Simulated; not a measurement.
**In3Se: energy over volume and cell shape**

How does the energy of In₃Se (Pm-3m, No. 221; 4 atoms in the cell) change over two coordinates at once? A grid of runs gives the map.

Computed with an electronic-structure code (DFT PBEsol+D3(BJ), scalar-relativistic, plane waves, PAW, unless a step's input says otherwise).

39 further runs of the same task are left out: 39 set aside as unsound or not needed. Runs told in other sessions of the task aren't counted.

### Step 1. Starting point

The structure is cubic, space group Pm-3m (No. 221). Conventional cell: a = 4.804 Å, b = 4.804 Å, c = 4.804 Å, α = 90.00°, β = 90.00°, γ = 90.00°. Around In (site symmetry 4/mmm) lie 8 In at 3.40 Å and 4 Se at 3.40 Å. Se (site symmetry m-3m) has 12 In at 3.40 Å in its first shell of neighbours.

Structure file:

```
CELL_PARAMETERS angstrom
4.80376 0.00000 0.00000
0.00000 4.80376 0.00000
0.00000 0.00000 4.80376
ATOMIC_POSITIONS crystal
In 0.00000 0.50000 0.50000
In 0.50000 0.00000 0.50000
In 0.50000 0.50000 0.00000
Se 0.00000 0.00000 0.00000
```

Source of the structure: the Materials Project (structure only).

### Step 2. Quick check of gap, pressure and forces

Contents of input.yaml:

```yaml
crystal:
  lattice:
    - [4.803758, 0.0, 0.0]
    - [0.0, 4.803758, 0.0]
    - [0.0, 0.0, 4.803758]
  atoms:
    - { symbol: In, position: [0.0, 0.5, 0.5] }
    - { symbol: In, position: [0.5, 0.0, 0.5] }
    - { symbol: In, position: [0.5, 0.5, 0.0] }
    - { symbol: Se, position: [0.0, 0.0, 0.0] }
basis:
  ecutwfc: 420
kpoints:
  mp_grid: { grid: [4, 4, 4] }
hamiltonian:
  xc: pbesol
  pseudopotentials: { kind: paw, paw: { folder: soft_1 } }
  dispersion: d3bj
scf:
  occupations: { method: gaussian, width: 0.1 }
output:
  forces: true
  stress: true
  eigenvalues: true
```

Run with:

```sh
$ dft run input.yaml --threads 2 --pin off --max-ram 4096MiB --backend cpu --events-out ev --progress --plain --runs-dir out
```

The log of the run (excerpt; [...] marks lines left out):

```text
Warning: <dir> the record states the generating functional pbe (its physics header spells it `PBE`), which answers neither for hamiltonian.xc's functional nor for the pbesol family's — results may be inconsistent (PPs are generated against a specific XC)
[...]
Warning: RAYON_NUM_THREADS=2 ignored (pool sized by the plan → 2); use --threads N
[...]
Pseudopotentials: kind: paw
Pseudopotential: In, paw, valence charge 13, recommended cutoff 420 eV (normal), <dir>
Pseudopotential: Se, paw, valence charge 16, recommended cutoff 420 eV (normal), <dir>
Functional definition: PBEsol
[...]
Crystal: 4 atoms, lattice volume = 110.852 Å³
Basis set: ecut = 420 eV, 2109 PW (Γ), exchange–correlation on 72×72×72 points (8 copies of the dense FFT grid, shifted against one another)
[...]
SCF iter   8: F=-22002.213734 eV  HF=-22002.213734 eV  |F-HF|=4.46e-9  |Δ(HF+E_count)|=   8.03e-8  Δρ=5.20e-6  dr2=4.31e-8  ethr=1.82e-10  ⟨swp⟩=10.2  Hψ=1649  notcnv=0
[...]
SCF converged after 8 iterations
Free energy (F): -22002.213734 eV
[...]
E sigma→0 (E₀):  -22002.208804 eV
Entropy (-TS):   -0.009859 eV (-2.465 meV/atom)
Fermi energy:    8.796772 eV
[...]
--- Forces (eV/Å), atoms counted from 1 ---
  atom   1  In     0.00000000     0.00000000    -0.00000000
  atom   2  In     0.00000000    -0.00000000     0.00000000
  atom   3  In     0.00000000     0.00000000    -0.00000000
  atom   4  Se    -0.00000000     0.00000000     0.00000000
[...]
--- Stress (GPa, compression-positive) ---
       -4.741479       0.000000       0.000000
        0.000000      -4.741479       0.000000
        0.000000       0.000000      -4.741479
  P = ⅓ Tr σ = -4.7415 GPa (-47.415 kbar)
--- Band table (eV; the first three rows and the last of 10) ---
[...]
```

It took 0.92 s on 2 threads of Intel Xeon 6975P-C (Granite Rapids), shared host; peak memory 0.42 GiB.

Read-out: pressure -4.7 GPa, largest force 0.00 eV/Å, gap on this mesh none (metal). By this gap the next run takes a mesh of 10×10×10.

### Step 3. Full relaxation

input.yaml, as its differences from that of step 2:

```diff
@@ -13,3 +13,3 @@
 kpoints:
-  mp_grid: { grid: [4, 4, 4] }
+  mp_grid: { grid: [10, 10, 10] }
 hamiltonian:
@@ -24 +24,6 @@
   eigenvalues: true
+relax:
+  adjacent_minimum: "off"
+  f_tol: 0.005
+  max_steps: 80
+  cell: { stress_tol: 0.05 }
```

Run with:

```sh
$ dft run input.yaml --threads 2 --pin off --max-ram 4096MiB --backend cpu --events-out ev --progress --plain --runs-dir out
```

The log of the run:

```text
Warning: <dir> the record states the generating functional pbe (its physics header spells it `PBE`), which answers neither for hamiltonian.xc's functional nor for the pbesol family's — results may be inconsistent (PPs are generated against a specific XC)
Warning: <dir> the record states the generating functional pbe (its physics header spells it `PBE`), which answers neither for hamiltonian.xc's functional nor for the pbesol family's — results may be inconsistent (PPs are generated against a specific XC)
Warning: RAYON_NUM_THREADS=2 ignored (pool sized by the plan → 2); use --threads N
Engine: dft, x86_64-unknown-linux-gnu
[... 4 set-up lines as earlier in the session ...]
  exchange = pbesol_x
  correlation = pbesol_c
Crystal: 4 atoms, lattice volume = 110.852 Å³
Basis set: ecut = 420 eV, 2109 PW (Γ), exchange–correlation on 72×72×72 points (8 copies of the dense FFT grid, shifted against one another)
Bands: 33, of which v1, the nominal top of the filled ones, is band 28 counted from 1 (27 counted from 0)
Symmetry: 48 space group operations
Space group: Pm-3m (ITA 221), of the structure as read, at distance tolerance 4.8e-5 Å
k-points: 56 of 1000
Non-local potential: In, projectors of the file, l = 0: 2, l = 1: 2, l = 2: 2, l = 3: 1
Non-local potential: Se, projectors of the file, l = 0: 2, l = 1: 2, l = 2: 3, l = 3: 1
PAW form: soft (Blöchl's): semilocal exchange-correlation on the pseudo side does not see the compensation charge
PAW frozen core: In, regenerated for the run's functional, and the local potential with it (the file was generated under x = pbe(κ = 0.804, μ = 0.2195149727645171), c = pbe(β = 0.06672455060314922))
PAW frozen core: Se, regenerated for the run's functional, and the local potential with it (the file was generated under x = pbe(κ = 0.804, μ = 0.2195149727645171), c = pbe(β = 0.06672455060314922))
PAW one-centre angular grid: In, 590 points (default); XC on 64 Gauss nodes
PAW one-centre angular grid: Se, 590 points (default); XC on 64 Gauss nodes
Initial density: superposition of atomic densities (chi_scale 0.1, normalization cell, long waves kept (reshape's long-wave potential 0.02 eV rms))
Initial wavefunctions: pseudopotential atomic-orbital guess
Functional: x = pbesol(κ = 0.804, μ = 0.12345679012345678), c = pbesol(β = 0.046)
SCF iter   1: F=—  HF=-22003.600972 eV  |F-HF|=—  |Δ(HF+E_count)|=         —  Δρ=4.24e-2  dr2=5.82e0  ethr=3.10e-3  ⟨swp⟩=7.1  Hψ=7477  notcnv=0
preconditioner: auto → Kerker (q_TF=auto, 2.428 Å⁻¹)  [metal: Δε(μ)=0.057 eV  Ē_g=13.970 eV  σ=0.100 eV  W_gap=0.31  n_scr=26 (ndim 8)  ℏωp=23.7 eV  f_vac=0.000  D(μ)=2.51/eV (n_scr^D=18)]
SCF iter   2: F=—  HF=-22002.521319 eV  |F-HF|=—  |Δ(HF+E_count)|=    1.08e0  Δρ=1.73e-2  dr2=8.09e-1  ethr=3.10e-3  ⟨swp⟩=3.0  Hψ=4464  notcnv=0  defer=48
SCF iter   3: F=—  HF=-22002.282175 eV  |F-HF|=—  |Δ(HF+E_count)|=   2.39e-1  Δρ=6.72e-3  dr2=9.11e-2  ethr=1.47e-3  ⟨swp⟩=2.0  Hψ=3605  notcnv=0  defer=53
SCF iter   4: F=—  HF=-22002.259908 eV  |F-HF|=—  |Δ(HF+E_count)|=   2.23e-2  Δρ=2.60e-3  dr2=1.58e-2  ethr=1.66e-4  ⟨swp⟩=2.0  Hψ=2757  notcnv=0  defer=57
SCF iter   5: F=—  HF=-22002.255501 eV  |F-HF|=—  |Δ(HF+E_count)|=   4.41e-3  Δρ=7.63e-4  dr2=1.96e-3  ethr=2.87e-5  ⟨swp⟩=2.1  Hψ=2480  notcnv=0  defer=57
SCF iter   6: F=—  HF=-22002.254928 eV  |F-HF|=—  |Δ(HF+E_count)|=   5.72e-4  Δρ=2.72e-4  dr2=1.35e-4  ethr=3.57e-6  ⟨swp⟩=2.0  Hψ=3349  notcnv=0  defer=57
SCF iter   7: F=—  HF=-22002.254815 eV  |F-HF|=—  |Δ(HF+E_count)|=   1.13e-4  Δρ=6.95e-5  dr2=8.01e-6  ethr=2.46e-7  ⟨swp⟩=2.0  Hψ=3332  notcnv=0  defer=57
SCF iter   8: F=—  HF=-22002.254817 eV  |F-HF|=—  |Δ(HF+E_count)|=   1.62e-6  Δρ=2.31e-5  dr2=7.91e-7  ethr=1.46e-8  ⟨swp⟩=2.0  Hψ=3364  notcnv=0  defer=57
SCF iter   9: F=-22002.254817 eV  HF=-22002.254817 eV  |F-HF|=3.77e-9  |Δ(HF+E_count)|=   1.06e-7  Δρ=3.37e-6  dr2=1.13e-8  ethr=1.82e-10  ⟨swp⟩=9.5  Hψ=8016  notcnv=0
SCF 1 converged in 9 iterations: F = -22002.254817 eV  dr2 = 1.13e-8
relax step   1: F+E_penalty+E_count = -22002.25481693 eV  Δ(F+E_penalty+E_count) = +0.000e0 eV  max|allowed force component| = 3.995e-29 eV/Å  Δτ_max = 0.0000 Å  P = -4.927 GPa  Ω = 110.852 Å³  (9 SCF iters, dr2 threshold 1.00e-7 eV, accepted)
Crystal: 4 atoms, lattice volume = 97.326 Å³
Basis set: ecut = 420 eV, 1935 PW (Γ), exchange–correlation on 72×72×72 points (8 copies of the dense FFT grid, shifted against one another)
Initial density: handed on by an earlier stage of this run
Initial wavefunctions: those handed on with the density
iter 1 solved again at ethr=2.77e-4 eV; its pass at ethr=3.10e-3 eV (dr2=1.52e-1 eV) is discarded
SCF iter   1: F=—  HF=-22002.545389 eV  |F-HF|=—  |Δ(HF+E_count)|=         —  Δρ=6.85e-3  dr2=1.53e-1  ethr=2.77e-4  ⟨swp⟩=1.0  Hψ=9073  notcnv=0
preconditioner: auto → Kerker (q_TF=auto, 2.481 Å⁻¹)  [metal: Δε(μ)=0.040 eV  Ē_g=14.084 eV  σ=0.100 eV  W_gap=0.22  n_scr=26 (ndim 8)  ℏωp=25.2 eV  f_vac=0.000  D(μ)=2.24/eV (n_scr^D=18)]
SCF iter   2: F=—  HF=-22002.518832 eV  |F-HF|=—  |Δ(HF+E_count)|=   2.66e-2  Δρ=3.30e-3  dr2=4.18e-2  ethr=2.77e-4  ⟨swp⟩=1.7  Hψ=1987  notcnv=0
SCF iter   3: F=—  HF=-22002.508637 eV  |F-HF|=—  |Δ(HF+E_count)|=   1.02e-2  Δρ=1.16e-3  dr2=4.04e-3  ethr=7.60e-5  ⟨swp⟩=2.0  Hψ=3430  notcnv=0
SCF iter   4: F=—  HF=-22002.507511 eV  |F-HF|=—  |Δ(HF+E_count)|=   1.13e-3  Δρ=7.19e-4  dr2=1.04e-3  ethr=7.35e-6  ⟨swp⟩=2.0  Hψ=3407  notcnv=0
SCF iter   5: F=—  HF=-22002.507166 eV  |F-HF|=—  |Δ(HF+E_count)|=   3.45e-4  Δρ=1.75e-4  dr2=4.61e-5  ethr=1.90e-6  ⟨swp⟩=2.0  Hψ=2263  notcnv=0
SCF iter   6: F=—  HF=-22002.507145 eV  |F-HF|=—  |Δ(HF+E_count)|=   2.10e-5  Δρ=3.64e-5  dr2=1.73e-6  ethr=8.37e-8  ⟨swp⟩=2.0  Hψ=3390  notcnv=0
SCF iter   7: F=-22002.507145 eV  HF=-22002.507145 eV  |F-HF|=3.62e-8  |Δ(HF+E_count)|=   1.42e-7  Δρ=1.22e-5  dr2=1.49e-7  ethr=7.27e-10  ⟨swp⟩=6.5  Hψ=7818  notcnv=0
SCF 2 converged in 7 iterations: F = -22002.507145 eV  dr2 = 1.49e-7
relax step   2: F+E_penalty+E_count = -22002.50714469 eV  Δ(F+E_penalty+E_count) = -2.523e-1 eV  max|allowed force component| = 5.989e-29 eV/Å  Δτ_max = 0.0000 Å  P = -0.387 GPa  Ω = 97.326 Å³  energy of the carried Pulay correction = +1.661e-3 eV  (7 SCF iters, dr2 threshold 4.00e-7 eV, accepted)
Crystal: 4 atoms, lattice volume = 96.324 Å³
Basis set: ecut = 420 eV, 1863 PW (Γ), exchange–correlation on 72×72×72 points (8 copies of the dense FFT grid, shifted against one another)
iter 1 solved again at ethr=2.13e-6 eV; its pass at ethr=3.10e-3 eV (dr2=1.17e-3 eV) is discarded
SCF iter   1: F=—  HF=-22002.508398 eV  |F-HF|=—  |Δ(HF+E_count)|=         —  Δρ=5.67e-4  dr2=1.01e-3  ethr=2.13e-6  ⟨swp⟩=2.0  Hψ=8784  notcnv=0
preconditioner: auto → Kerker (q_TF=auto, 2.485 Å⁻¹)  [metal: Δε(μ)=0.066 eV  Ē_g=14.100 eV  σ=0.100 eV  W_gap=0.35  n_scr=26 (ndim 8)  ℏωp=25.4 eV  f_vac=0.000  D(μ)=2.02/eV (n_scr^D=18)]
SCF iter   2: F=—  HF=-22002.508223 eV  |F-HF|=—  |Δ(HF+E_count)|=   1.75e-4  Δρ=2.77e-4  dr2=2.85e-4  ethr=1.84e-6  ⟨swp⟩=1.7  Hψ=1915  notcnv=0
SCF iter   3: F=—  HF=-22002.508144 eV  |F-HF|=—  |Δ(HF+E_count)|=   7.89e-5  Δρ=1.01e-4  dr2=3.19e-5  ethr=5.18e-7  ⟨swp⟩=2.0  Hψ=3263  notcnv=0
SCF iter   4: F=—  HF=-22002.508134 eV  |F-HF|=—  |Δ(HF+E_count)|=   1.00e-5  Δρ=6.17e-5  dr2=7.72e-6  ethr=5.80e-8  ⟨swp⟩=2.0  Hψ=3374  notcnv=0
SCF iter   5: F=-22002.508131 eV  HF=-22002.508131 eV  |F-HF|=2.50e-7  |Δ(HF+E_count)|=   2.49e-6  Δρ=1.52e-5  dr2=3.31e-7  ethr=6.81e-10  ⟨swp⟩=3.5  Hψ=7716  notcnv=0
SCF 3 converged in 5 iterations: F = -22002.508131 eV  dr2 = 3.31e-7
relax step   3: F+E_penalty+E_count = -22002.50813108 eV  Δ(F+E_penalty+E_count) = -9.864e-4 eV  max|allowed force component| = 1.955e-29 eV/Å  Δτ_max = 0.0000 Å  P = +0.121 GPa  Ω = 96.324 Å³  energy of the carried Pulay correction = +1.799e-3 eV  (5 SCF iters, dr2 threshold 3.75e-7 eV, accepted)
Crystal: 4 atoms, lattice volume = 96.554 Å³
iter 1 solved again at ethr=1.09e-7 eV; its pass at ethr=3.10e-3 eV (dr2=5.97e-5 eV) is discarded
SCF iter   1: F=—  HF=-22002.508210 eV  |F-HF|=—  |Δ(HF+E_count)|=         —  Δρ=1.32e-4  dr2=5.28e-5  ethr=1.09e-7  ⟨swp⟩=2.0  Hψ=8626  notcnv=0
preconditioner: auto → Kerker (q_TF=auto, 2.484 Å⁻¹)  [metal: Δε(μ)=0.077 eV  Ē_g=14.091 eV  σ=0.100 eV  W_gap=0.40  n_scr=26 (ndim 8)  ℏωp=25.4 eV  f_vac=0.000  D(μ)=2.00/eV (n_scr^D=6)]
SCF iter   2: F=—  HF=-22002.508193 eV  |F-HF|=—  |Δ(HF+E_count)|=   1.75e-5  Δρ=6.26e-5  dr2=1.33e-5  ethr=9.59e-8  ⟨swp⟩=1.7  Hψ=1927  notcnv=0
SCF iter   3: F=—  HF=-22002.508188 eV  |F-HF|=—  |Δ(HF+E_count)|=   4.91e-6  Δρ=2.39e-5  dr2=1.63e-6  ethr=2.43e-8  ⟨swp⟩=2.0  Hψ=3185  notcnv=0
SCF iter   4: F=—  HF=-22002.508187 eV  |F-HF|=—  |Δ(HF+E_count)|=   4.64e-7  Δρ=1.36e-5  dr2=3.25e-7  ethr=2.96e-9  ⟨swp⟩=2.0  Hψ=3373  notcnv=0
SCF iter   5: F=-22002.508187 eV  HF=-22002.508187 eV  |F-HF|=1.55e-8  |Δ(HF+E_count)|=   9.67e-8  Δρ=3.35e-6  dr2=1.95e-8  ethr=6.62e-11  ⟨swp⟩=3.1  Hψ=7387  notcnv=0
SCF 4 converged in 5 iterations: F = -22002.508187 eV  dr2 = 1.95e-8
relax step   4: F+E_penalty+E_count = -22002.50818714 eV  Δ(F+E_penalty+E_count) = -5.606e-5 eV  max|allowed force component| = 3.833e-30 eV/Å  Δτ_max = 0.0000 Å  P = +0.002 GPa  Ω = 96.554 Å³  energy of the carried Pulay correction = +1.767e-3 eV  (5 SCF iters, dr2 threshold 3.64e-8 eV, accepted)
Basis set: ecut = 420 eV, 1863 PW (Γ), exchange–correlation on 64×64×64 points (8 copies of the dense FFT grid, shifted against one another)
Initial wavefunctions: pseudopotential atomic-orbital guess (no wavefunctions were taken with the density)
iter 1 solved again at ethr=1.98e-7 eV; its pass at ethr=3.10e-3 eV (dr2=1.09e-4 eV) is discarded
SCF iter   1: F=—  HF=-22002.506797 eV  |F-HF|=—  |Δ(HF+E_count)|=         —  Δρ=1.24e-4  dr2=2.72e-6  ethr=1.98e-7  ⟨swp⟩=2.9  Hψ=11942  notcnv=0
preconditioner: auto → Kerker (q_TF=auto, 2.484 Å⁻¹)  [metal: Δε(μ)=0.076 eV  Ē_g=14.091 eV  σ=0.100 eV  W_gap=0.40  n_scr=26 (ndim 8)  ℏωp=25.4 eV  f_vac=0.000  D(μ)=2.00/eV (n_scr^D=6)]
SCF iter   2: F=—  HF=-22002.506820 eV  |F-HF|=—  |Δ(HF+E_count)|=   2.35e-5  Δρ=6.50e-5  dr2=8.57e-7  ethr=4.94e-9  ⟨swp⟩=2.0  Hψ=3158  notcnv=0
SCF iter   3: F=—  HF=-22002.506820 eV  |F-HF|=—  |Δ(HF+E_count)|=   2.98e-7  Δρ=1.64e-5  dr2=1.34e-7  ethr=1.56e-9  ⟨swp⟩=2.7  Hψ=3207  notcnv=0
SCF iter   4: F=—  HF=-22002.506820 eV  |F-HF|=—  |Δ(HF+E_count)|=   2.98e-8  Δρ=2.39e-6  dr2=6.74e-9  ethr=2.44e-10  ⟨swp⟩=2.0  Hψ=3392  notcnv=0
SCF iter   5: F=—  HF=-22002.506820 eV  |F-HF|=—  |Δ(HF+E_count)|=   7.22e-9  Δρ=1.25e-6  dr2=2.05e-9  ethr=1.22e-11  ⟨swp⟩=2.0  Hψ=3381  notcnv=0
SCF iter   6: F=—  HF=-22002.506820 eV  |F-HF|=—  |Δ(HF+E_count)|=  1.13e-10  Δρ=2.52e-7  dr2=1.17e-10  ethr=3.72e-12  ⟨swp⟩=2.0  Hψ=2247  notcnv=0
SCF iter   7: F=-22002.506820 eV  HF=-22002.506820 eV  |F-HF|=3.64e-12  |Δ(HF+E_count)|=  1.46e-11  Δρ=6.80e-8  dr2=9.41e-12  ethr=1.00e-12  ⟨swp⟩=4.1  Hψ=5623  notcnv=0
SCF 5 converged in 7 iterations: F = -22002.506820 eV  dr2 = 9.41e-12
relax step   5: F+E_penalty+E_count = -22002.50682031 eV  Δ(F+E_penalty+E_count) = +1.367e-3 eV  max|allowed force component| = 8.908e-30 eV/Å  Δτ_max = 0.0000 Å  P = -0.011 GPa  Ω = 96.554 Å³  stress off target by 1.08e-2 GPa  SCF on the basis re-selected at this cell (its energy is not comparable with the rows above)  (7 SCF iters)
basis re-selected at this cell: Δ(F+E_penalty+E_count) = +1.367e-3 eV, ΔP = -0.013 GPa vs the last step (what re-selecting the basis moved, of the pressure what is left beyond the Pulay correction that the steps carried, after the strain that the cell walked since its last selection, with what the two solves' SCF thresholds leave and, on support functions, any second-order correction that the steps lacked; it is no measure of the basis error at this ecutwfc). The dense FFT grid was sized anew with the basis: this SCF ran on 32×32×32 points, the steps before it on 36×36×36, so part of this shift can come from that change (see relax.cell in the input reference). This SCF's stress stands 1.08e-2 GPa from its target on what of the cell is left free (relax.cell.stress_tol is 5.00e-2 GPa) and its largest allowed force component is 8.91e-30 eV/Å (relax.f_tol is 5.00e-3 eV/Å): within both
SCF converged after 7 iterations
Free energy (F): -22002.506820 eV
Harris-Foulkes:  -22002.506820 eV  (|F-HF|=3.64e-12)
Internal energy: -22002.496822 eV  (E = F + TS)
E sigma→0 (E₀):  -22002.501821 eV
Entropy (-TS):   -0.009998 eV (-2.499 meV/atom)
Fermi energy:    10.628617 eV
--- Per-component energies (eV) ---
  E_band       = -402.967573
  E_kinetic    = 760.984277
  E_local      = -5425.974598  (includes V_loc(G=0)·N_el)
  E_nonlocal   = 632.288803
  E_hartree    = 2498.691365
  E_xc         = -514.509198
  E_vxc        = -364.574975  (∫ρ·V_xc dr)
  E_paw        = -14488.770945  (= ΣΔE_a)
  E_vpaw       = -1003.073785  (= ΣTr[D̂ρ^β])
  E_aug_tail   = 0.000042  (compensation charges beyond the density's cutoff)
  E_ewald      = -5465.442145
  E_disp       = -1.480585  (pairwise vdW)
  E_core_change = 1.716162  (= ΣΔE_core)
  E_smearing   = -0.009998  (= −TS)
  E_closure    = 0.000000  (closes the sum)
  Σ components = -22002.506820   (vs F -22002.506820, Δ=0.00e0)
--- Forces (eV/Å), atoms counted from 1 ---
  atom   1  In    -0.00000000     0.00000000     0.00000000
  atom   2  In    -0.00000000    -0.00000000     0.00000000
  atom   3  In     0.00000000     0.00000000     0.00000000
  atom   4  Se    -0.00000000    -0.00000000     0.00000000
  max |Σ_I F_I| component: 1.07e-29 eV/Å
--- Stress (GPa, compression-positive) ---
       -0.010806       0.000000       0.000000
        0.000000      -0.010806      -0.000000
        0.000000      -0.000000      -0.010806
  P = ⅓ Tr σ = -0.0108 GPa (-0.108 kbar)
--- Band table (eV; the first three rows and the last of 56) ---
  k-point 0: bands = ["-37.2241", "-37.2241", "-37.2241", "-37.2239", "-37.2239", "-4.2412", "-4.1844", "-4.1844", "-4.1844", "-4.0181", "-4.0181", "-3.8193", "-3.8193", "-3.8193", "-3.7068", "-3.7068", "-3.6325", "-3.5623", "-3.5623", "-3.5623", "-2.7308", "3.2000", "6.8064", "6.8064", "6.8064", "8.6568", "8.6568", "11.8845", "11.8845", "11.8845", "15.1711", "15.1711", "15.1711"]
  k-point 1: bands = ["-37.2241", "-37.2241", "-37.2241", "-37.2239", "-37.2239", "-4.2270", "-4.1818", "-4.1717", "-4.1717", "-4.0163", "-4.0091", "-3.8219", "-3.8207", "-3.8207", "-3.7154", "-3.7066", "-3.6398", "-3.5790", "-3.5790", "-3.5623", "-2.7071", "3.1333", "6.4919", "6.8753", "6.8753", "8.7081", "9.0908", "11.7867", "11.8026", "11.8026", "14.6293", "14.8954", "14.8954"]
  k-point 2: bands = ["-37.2241", "-37.2241", "-37.2241", "-37.2239", "-37.2239", "-4.1865", "-4.1749", "-4.1348", "-4.1348", "-4.0112", "-3.9835", "-3.8288", "-3.8249", "-3.8249", "-3.7420", "-3.7060", "-3.6606", "-3.6259", "-3.6259", "-3.5623", "-2.6413", "2.9420", "6.0261", "7.0719", "7.0719", "8.8573", "9.6988", "11.5172", "11.5172", "11.8589", "13.6662", "14.5563", "14.5563"]
  k-point 55: bands = ["-37.2241", "-37.2241", "-37.2241", "-37.2239", "-37.2239", "-4.2917", "-4.0631", "-4.0631", "-4.0631", "-4.0089", "-4.0089", "-4.0089", "-3.7702", "-3.7702", "-3.7702", "-3.7661", "-3.7661", "-3.6143", "-3.6143", "-3.6143", "-1.7420", "5.7413", "5.7413", "5.7413", "6.2154", "6.2154", "6.2154", "6.9220", "14.1288", "14.1288", "14.1288", "19.4955", "19.6490"]
--- Relaxed structure (4 steps of the walk, 4 accepted, 1 SCFs on fresh bases) ---
  F+E_penalty+E_count = -22002.50682031 eV   max|allowed force component| = 8.908e-30 eV/Å   (the final SCF, on the basis selected at the relaxed cell)
  cell:  # Å, volume = 96.5542 Å³
    - [4.587650573133265, 6.7407548053553255e-34, 7.623472696532808e-34]
    - [8.024708101613482e-34, 4.587650573133265, -2.728400754548584e-34]
    - [1.0191379289049122e-33, -2.728400754548584e-34, 4.587650573133265]
  atoms:
    - { symbol: In, position: [-8.352531603967892e-37, 0.5, 0.5] }
    - { symbol: In, position: [0.5, 3.7586392213713425e-36, 0.5] }
    - { symbol: In, position: [0.5, 0.5, 4.176265801505147e-36] }
    - { symbol: Se, position: [6.598499966348482e-35, -1.6705063205990142e-36, -8.35253160294949e-37] }
```

Run time: 16 s. Hardware: 2 threads of Intel Xeon 6975P-C (Granite Rapids), shared host; peak memory 0.55 GiB.

Step by step:

```
step  E - E(step 1) (eV/cell)  largest force component (eV/Å)  pressure (GPa)  volume (Å³)
   1                   0.0000                          0.0000           -4.93       110.85
   2                  -0.2523                          0.0000           -0.39        97.33
   3                  -0.2533                          0.0000            0.12        96.32
   4                  -0.2534                          0.0000            0.00        96.55
   5                  -0.2520                          0.0000           -0.01        96.55
```

Step 1 is the start. Step 5 repeats the geometry before it on a plane-wave basis chosen anew for that cell, so its energy need not be comparable with the rows above.

|  | before | after | change |
| --- | --- | --- | --- |
| a (Å) | 4.804 | 4.588 | -4.5 % |
| b (Å) | 4.804 | 4.588 | -4.5 % |
| c (Å) | 4.804 | 4.588 | -4.5 % |
| volume (Å³/atom) | 27.71 | 24.14 | -12.9 % |
| shortest distance (Å) | 3.397 | 3.244 | -4.5 % |
| space group (0.01 Å) | Pm-3m | Pm-3m | same |

Forces and stress were held to the start's 48 operations: a distortion of lower symmetry was not tested.

(Part 1 of 3 ends here.)
